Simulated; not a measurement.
**In³⁺ in [Kr] 4d10: an all-electron calculation**

What are the levels of the indium ion In3+, how large are its shells, and how does its energy divide?

Method: non-relativistic Kohn-Sham, r2SCAN, spin-polarised, spherical densities, point nucleus. Code: a radial shooting solver on a logarithmic mesh, Libxc functionals.

## Step 1: What is computed

| Quantity | Value |
| --- | --- |
| element | indium (Z = 49) |
| charge | +3 |
| electrons | 46 |
| configuration | [Kr] 4d10 |

Outer shells as boxes (Hund's rule):

In³⁺
```
[Kr] core
4d [↑↓][↑↓][↑↓][↑↓][↑↓]
```

## Step 2: Self-consistent calculation

The run's settings:

```text
Z 49
configuration [Kr] 4d10 5s0 5p0 4f0 5d0
relativity non-relativistic
functional r2scan,r2scan
spin polarised
nucleus point
```

Q: Predict the outcome of this run.

**Answer**, as computed:

```
                        quantity                     value
                    total energy       -5740.76078 hartree
exchange-correlation share of it                    2.71 %
                            −T/E                    0.9996
          highest occupied level            4d, -48.939 eV
    most extended occupied level  4d down, <r> = 1.14 bohr
 radius at density 0.001 e/bohr³                 2.94 bohr
    maxima of the radial density                         4
         ionisation energy, NIST           55.45 (exp.) eV
```

4 principal shells are occupied and 4 maxima appear in the radial density. −T/E = 0.9996, near the virial value of 1. The top level binds by 48.939 eV, 88 % of the NIST ionisation energy of 55.45 eV; the potential of a semilocal functional falls off too fast, so its top eigenvalue is too shallow. Relativity is left out here, which matters for elements this heavy.

**Sources of the measured values.**

From NIST: ionisation energy of In³⁺ 55.45 ± 0.04 eV.

The run behind this took 0.23 s on one thread (processor not recorded).
